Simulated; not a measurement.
**Al2O3: freezing in a mode**

This session takes Al2O3 and sets out to trace the energy along mode 4.

Program: an electronic-structure code. Level of theory: DFT r2SCAN, scalar-relativistic, plane waves, PAW. These are calculated values, not measurements.

1 further run of the same task is left out (set aside as unsound or not needed). Runs told in other sessions of the task aren't counted.

## 1. The starting structure

The structure is orthorhombic, space group Pnnm (No. 58). The conventional cell has a = 4.629 Å, b = 9.609 Å, c = 2.995 Å, α = 90.00°, β = 90.00°, γ = 90.00°. Around Al (site symmetry m) lie 4 O at 1.67 to 1.80 Å. O (site symmetry m) is surrounded by 3 Al at 1.79 to 1.80 Å. O (site symmetry 2/m) is surrounded by 2 Al at 1.67 Å.

Structure file:

```cif
data_structure
_symmetry_space_group_name_H-M 'Pnnm'
_symmetry_Int_Tables_number 58
_cell_length_a 4.6290
_cell_length_b 9.6088
_cell_length_c 2.9954
_cell_angle_alpha 90.000
_cell_angle_beta 90.000
_cell_angle_gamma 90.000
_cell_volume 133.23
loop_
_atom_site_label
_atom_site_type_symbol
_atom_site_symmetry_multiplicity
_atom_site_Wyckoff_symbol
_atom_site_fract_x
_atom_site_fract_y
_atom_site_fract_z
_atom_site_occupancy
Al1 Al 4 g 0.41496 0.33080 0.50000 1
O1 O 4 g 0.73265 0.22260 0.50000 1
O2 O 2 a 0.00000 0.00000 0.00000 1
```

It goes back to an entry of the Materials Project, which need not be the stable form.

It is the result of an earlier relaxation at this level (volume 13.32 Å³/atom; gap on the mesh: 4.12 eV).

## 2. Zero of energy

The reference gives a free energy of -5589.2932 eV, pressure 0.00 GPa, largest force 0.004 eV/Å and gap on the mesh 4.12 eV. It was computed beforehand with the settings of the runs below.

## 3. Next: freezing in a mode

Mode 4 of the phonon run on this cell, counted from the lowest, is frozen in: each atom moves by x times its row below, so x is the largest displacement.

```
atom      ux      uy     uz
 Al1  -0.686   0.119  0.000
 Al2   0.686  -0.119  0.000
 Al3  -0.686  -0.119  0.000
 Al4   0.686   0.119  0.000
  O5  -0.928  -0.372  0.000
  O6   0.000   0.000  0.000
  O7   0.928  -0.372  0.000
  O8  -0.928   0.372  0.000
  O9   0.928   0.372  0.000
 O10   0.000   0.000  0.000
```

## 4. x = -0.120 Å

Input file input.yaml:

```yaml
crystal:
  lattice:
    - [4.6289548192, 0.0, 0.0]
    - [0.0, 9.6087998593, 0.0]
    - [0.0, 0.0, 2.9954281786]
  atoms:
    - { symbol: Al, position: [0.4327302947, 0.3293172712, 0.5] }
    - { symbol: Al, position: [0.5672697053, 0.6706827288, 0.5] }
    - { symbol: Al, position: [0.9327302947, 0.1706827288, 0.0] }
    - { symbol: Al, position: [0.0672697053, 0.8293172712, 0.0] }
    - { symbol: O, position: [0.7567086621, 0.2272481817, 0.5] }
    - { symbol: O, position: [0.0, 0.0, 0.0] }
    - { symbol: O, position: [0.7432913379, 0.7272481817, 0.0] }
    - { symbol: O, position: [0.2567086621, 0.2727518183, 0.0] }
    - { symbol: O, position: [0.2432913379, 0.7727518183, 0.5] }
    - { symbol: O, position: [0.5, 0.5, 0.5] }
basis:
  ecutwfc: 500
kpoints:
  mp_grid: { grid: [6, 4, 8] }
hamiltonian:
  xc: r2scan
scf:
  occupations: { method: gaussian, width: 0.05 }
output:
  forces: true
  stress: true
  eigenvalues: true
```

Launch:

```bash
$ dft run input.yaml --threads 2 --pin off --max-ram 5120MiB --backend cpu --events-out ev --progress --plain --runs-dir out
```

Log (excerpt; [...] marks lines left out):

```text
Warning: RAYON_NUM_THREADS=2 ignored (pool sized by the plan → 2); use --threads N
[...]
Pseudopotentials: kind: paw
Pseudopotential: Al, paw, valence charge 3, recommended cutoff 500 eV (meta_gga), Al.paw
Pseudopotential: O, paw, valence charge 6, recommended cutoff 500 eV (meta_gga), O.paw
Functional definition: r2SCAN
[...]
Crystal: 10 atoms, lattice volume = 133.233 Å³
Basis set: ecut = 500 eV, 3421 PW (Γ), exchange–correlation on 144×288×96 points (64 copies of the dense FFT grid, shifted against one another)
Bands: 34, of which v1, the nominal top of the filled ones, is band 24 counted from 1 (23 counted from 0)
Symmetry: 8 space group operations
Space group: Pnnm (ITA 58), of the structure as read, at distance tolerance 5.1e-5 Å
k-points: 60 of 192
[...]
SCF iter   1: F=—  HF=-5588.986147 eV  |F-HF|=—  |Δ(HF+E_count)|=         —  Δρ=6.25e-3  dr2=5.46e-2  dr2_τ=6.37e-1  ethr=1.77e-3  ⟨swp⟩=6.7  Hψ=10504  notcnv=0  defer=22
[...]
SCF iter   8: F=-5589.283236 eV  HF=-5589.283236 eV  |F-HF|=1.90e-9  |Δ(HF+E_count)|=   2.49e-8  Δρ=2.98e-6  dr2=1.41e-8  dr2_τ=2.59e-10  ethr=2.08e-10  ⟨swp⟩=8.1  Hψ=8102  notcnv=0
[...]
SCF converged after 8 iterations
Free energy (F): -5589.283236 eV
[...]
E sigma→0 (E₀):  -5589.283236 eV
Fermi energy:    4.935085 eV
[...]
--- Forces (eV/Å), atoms counted from 1 ---
  atom   1  Al    -0.01833844     0.04725347    -0.00000000
  atom   2  Al     0.01833844    -0.04725347     0.00000000
  atom   3  Al    -0.01833844    -0.04725347    -0.00000000
  atom   4  Al     0.01833844     0.04725347     0.00000000
  atom   5  O     -0.02071027     0.00123351     0.00000000
  atom   6  O      0.00000000     0.00000000    -0.00000000
  atom   7  O      0.02071027     0.00123351    -0.00000000
  atom   8  O     -0.02071027    -0.00123351     0.00000000
[...]
--- Stress (GPa, compression-positive) ---
        1.614292       0.000000       0.000000
        0.000000       1.419151       0.000000
        0.000000       0.000000       1.137721
  P = ⅓ Tr σ = 1.3904 GPa (13.904 kbar)
--- Band table (eV; the first three rows and the last of 60) ---
[...]
```

Run time: 19 s. Hardware: 2 threads of Intel Xeon Platinum 8488C (Sapphire Rapids), shared host; peak memory 0.84 GiB.

## 5. x = 0.090 Å

Input file input.yaml:

```yaml
crystal:
  lattice:
    - [4.6289548192, 0.0, 0.0]
    - [0.0, 9.6087998593, 0.0]
    - [0.0, 0.0, 2.9954281786]
  atoms:
    - { symbol: Al, position: [0.4016282944, 0.33191183, 0.5] }
    - { symbol: Al, position: [0.5983717056, 0.66808817, 0.5] }
    - { symbol: Al, position: [0.9016282944, 0.16808817, 0.0] }
    - { symbol: Al, position: [0.0983717056, 0.83191183, 0.0] }
    - { symbol: O, position: [0.7145999057, 0.2191157084, 0.5] }
    - { symbol: O, position: [0.0, 0.0, 0.0] }
    - { symbol: O, position: [0.7854000943, 0.7191157084, 0.0] }
    - { symbol: O, position: [0.2145999057, 0.2808842916, 0.0] }
    - { symbol: O, position: [0.2854000943, 0.7808842916, 0.5] }
    - { symbol: O, position: [0.5, 0.5, 0.5] }
basis:
  ecutwfc: 500
kpoints:
  mp_grid: { grid: [6, 4, 8] }
hamiltonian:
  xc: r2scan
scf:
  occupations: { method: gaussian, width: 0.05 }
output:
  forces: true
  stress: true
  eigenvalues: true
```

Launch:

```bash
$ dft run input.yaml --threads 2 --pin off --max-ram 5120MiB --backend cpu --events-out ev --progress --plain --runs-dir out
```

Log (excerpt; [...] marks lines left out):

```text
[...]
SCF converged after 8 iterations
Free energy (F): -5589.284713 eV
[...]
E sigma→0 (E₀):  -5589.284713 eV
Fermi energy:    4.912769 eV
[...]
--- Forces (eV/Å), atoms counted from 1 ---
  atom   1  Al     0.03492169     0.01535546    -0.00000000
  atom   2  Al    -0.03492169    -0.01535546     0.00000000
  atom   3  Al     0.03492169    -0.01535546    -0.00000000
  atom   4  Al    -0.03492169     0.01535546     0.00000000
  atom   5  O      0.02426464     0.01636420     0.00000000
  atom   6  O      0.00000000    -0.00000000    -0.00000000
  atom   7  O     -0.02426464     0.01636420    -0.00000000
  atom   8  O      0.02426464    -0.01636420     0.00000000
[...]
--- Stress (GPa, compression-positive) ---
       -1.517024       0.000000       0.000000
        0.000000      -1.766326       0.000000
        0.000000       0.000000      -0.902195
  P = ⅓ Tr σ = -1.3952 GPa (-13.952 kbar)
--- Band table (eV; the first three rows and the last of 60) ---
[...]
```

It took 18 s on 2 threads of Intel Xeon Platinum 8488C (Sapphire Rapids), shared host; peak memory 0.84 GiB.

## 6. At x = -0.060 Å

Input file input.yaml:

```yaml
crystal:
  lattice:
    - [4.6289548192, 0.0, 0.0]
    - [0.0, 9.6087998593, 0.0]
    - [0.0, 0.0, 2.9954281786]
  atoms:
    - { symbol: Al, position: [0.4238440089, 0.3300585737, 0.5] }
    - { symbol: Al, position: [0.5761559911, 0.6699414263, 0.5] }
    - { symbol: Al, position: [0.9238440089, 0.1699414263, 0.0] }
    - { symbol: Al, position: [0.0761559911, 0.8300585737, 0.0] }
    - { symbol: O, position: [0.7446775888, 0.2249246179, 0.5] }
    - { symbol: O, position: [0.0, 0.0, 0.0] }
    - { symbol: O, position: [0.7553224112, 0.7249246179, 0.0] }
    - { symbol: O, position: [0.2446775888, 0.2750753821, 0.0] }
    - { symbol: O, position: [0.2553224112, 0.7750753821, 0.5] }
    - { symbol: O, position: [0.5, 0.5, 0.5] }
basis:
  ecutwfc: 500
kpoints:
  mp_grid: { grid: [6, 4, 8] }
hamiltonian:
  xc: r2scan
scf:
  occupations: { method: gaussian, width: 0.05 }
output:
  forces: true
  stress: true
  eigenvalues: true
```

Launch:

```bash
$ dft run input.yaml --threads 2 --pin off --max-ram 5120MiB --backend cpu --events-out ev --progress --plain --runs-dir out
```

Log (excerpt; [...] marks lines left out):

```text
[...]
SCF converged after 8 iterations
Free energy (F): -5589.290411 eV
[...]
E sigma→0 (E₀):  -5589.290411 eV
Fermi energy:    4.926718 eV
[...]
--- Forces (eV/Å), atoms counted from 1 ---
  atom   1  Al    -0.01161945     0.00990342    -0.00000000
  atom   2  Al     0.01161945    -0.00990342     0.00000000
  atom   3  Al    -0.01161945    -0.00990342    -0.00000000
  atom   4  Al     0.01161945     0.00990342     0.00000000
  atom   5  O     -0.01303359    -0.00174427     0.00000000
  atom   6  O      0.00000000    -0.00000000     0.00000000
  atom   7  O      0.01303359    -0.00174427    -0.00000000
  atom   8  O     -0.01303359     0.00174427     0.00000000
[...]
--- Stress (GPa, compression-positive) ---
        0.847312       0.000000       0.000000
        0.000000       0.868446       0.000000
        0.000000       0.000000       0.589517
  P = ⅓ Tr σ = 0.7684 GPa (7.684 kbar)
--- Band table (eV; the first three rows and the last of 60) ---
[...]
```

Run time: 19 s. Hardware: 2 threads of Intel Xeon Platinum 8488C (Sapphire Rapids), shared host; peak memory 0.84 GiB.

## 7. x = 0.030 Å

Input file input.yaml:

```yaml
crystal:
  lattice:
    - [4.6289548192, 0.0, 0.0]
    - [0.0, 9.6087998593, 0.0]
    - [0.0, 0.0, 2.9954281786]
  atoms:
    - { symbol: Al, position: [0.4105145802, 0.3311705275, 0.5] }
    - { symbol: Al, position: [0.5894854198, 0.6688294725, 0.5] }
    - { symbol: Al, position: [0.9105145802, 0.1688294725, 0.0] }
    - { symbol: Al, position: [0.0894854198, 0.8311705275, 0.0] }
    - { symbol: O, position: [0.726630979, 0.2214392722, 0.5] }
    - { symbol: O, position: [0.0, 0.0, 0.0] }
    - { symbol: O, position: [0.773369021, 0.7214392722, 0.0] }
    - { symbol: O, position: [0.226630979, 0.2785607278, 0.0] }
    - { symbol: O, position: [0.273369021, 0.7785607278, 0.5] }
    - { symbol: O, position: [0.5, 0.5, 0.5] }
basis:
  ecutwfc: 500
kpoints:
  mp_grid: { grid: [6, 4, 8] }
hamiltonian:
  xc: r2scan
scf:
  occupations: { method: gaussian, width: 0.05 }
output:
  forces: true
  stress: true
  eigenvalues: true
```

Launch:

```bash
$ dft run input.yaml --threads 2 --pin off --max-ram 5120MiB --backend cpu --events-out ev --progress --plain --runs-dir out
```

Log (excerpt; [...] marks lines left out):

```text
[...]
SCF converged after 8 iterations
Free energy (F): -5589.292321 eV
[...]
E sigma→0 (E₀):  -5589.292321 eV
Fermi energy:    4.917249 eV
[...]
--- Forces (eV/Å), atoms counted from 1 ---
  atom   1  Al     0.01050994    -0.00291327    -0.00000000
  atom   2  Al    -0.01050994     0.00291327     0.00000000
  atom   3  Al     0.01050994     0.00291327    -0.00000000
  atom   4  Al    -0.01050994    -0.00291327     0.00000000
  atom   5  O      0.00570255     0.00436778     0.00000000
  atom   6  O      0.00000000     0.00000000     0.00000000
  atom   7  O     -0.00570255     0.00436778    -0.00000000
  atom   8  O      0.00570255    -0.00436778     0.00000000
[...]
--- Stress (GPa, compression-positive) ---
       -0.493315       0.000000       0.000000
        0.000000      -0.508281       0.000000
        0.000000       0.000000      -0.287133
  P = ⅓ Tr σ = -0.4296 GPa (-4.296 kbar)
--- Band table (eV; the first three rows and the last of 60) ---
[...]
```

Run time: 18 s. Hardware: 2 threads of Intel Xeon Platinum 8488C (Sapphire Rapids), shared host; peak memory 0.83 GiB.

## 8. x = 0.120 Å

Input file input.yaml:

```yaml
crystal:
  lattice:
    - [4.6289548192, 0.0, 0.0]
    - [0.0, 9.6087998593, 0.0]
    - [0.0, 0.0, 2.9954281786]
  atoms:
    - { symbol: Al, position: [0.3971851515, 0.3322824812, 0.5] }
    - { symbol: Al, position: [0.6028148485, 0.6677175188, 0.5] }
    - { symbol: Al, position: [0.8971851515, 0.1677175188, 0.0] }
    - { symbol: Al, position: [0.1028148485, 0.8322824812, 0.0] }
    - { symbol: O, position: [0.7085843691, 0.2179539265, 0.5] }
    - { symbol: O, position: [0.0, 0.0, 0.0] }
    - { symbol: O, position: [0.7914156309, 0.7179539265, 0.0] }
    - { symbol: O, position: [0.2085843691, 0.2820460735, 0.0] }
    - { symbol: O, position: [0.2914156309, 0.7820460735, 0.5] }
    - { symbol: O, position: [0.5, 0.5, 0.5] }
basis:
  ecutwfc: 500
kpoints:
  mp_grid: { grid: [6, 4, 8] }
hamiltonian:
  xc: r2scan
scf:
  occupations: { method: gaussian, width: 0.05 }
output:
  forces: true
  stress: true
  eigenvalues: true
```

Launch:

```bash
$ dft run input.yaml --threads 2 --pin off --max-ram 5120MiB --backend cpu --events-out ev --progress --plain --runs-dir out
```

Log (excerpt; [...] marks lines left out):

```text
[...]
SCF converged after 8 iterations
Free energy (F): -5589.277309 eV
[...]
E sigma→0 (E₀):  -5589.277309 eV
Fermi energy:    4.911009 eV
[...]
--- Forces (eV/Å), atoms counted from 1 ---
  atom   1  Al     0.05033758     0.03182193    -0.00000000
  atom   2  Al    -0.05033758    -0.03182193     0.00000000
  atom   3  Al     0.05033758    -0.03182193    -0.00000000
  atom   4  Al    -0.05033758     0.03182193     0.00000000
  atom   5  O      0.03567584     0.02495649     0.00000000
  atom   6  O      0.00000000     0.00000000     0.00000000
  atom   7  O     -0.03567584     0.02495649    -0.00000000
  atom   8  O      0.03567584    -0.02495649     0.00000000
[...]
--- Stress (GPa, compression-positive) ---
       -2.068798       0.000000       0.000000
        0.000000      -2.488634       0.000000
        0.000000       0.000000      -1.217433
  P = ⅓ Tr σ = -1.9250 GPa (-19.250 kbar)
--- Band table (eV; the first three rows and the last of 60) ---
[...]
```

Wall time 20 s (2 threads of Intel Xeon Platinum 8488C (Sapphire Rapids), shared host); peak memory 0.84 GiB.

(Part 1 of 2 ends here.)
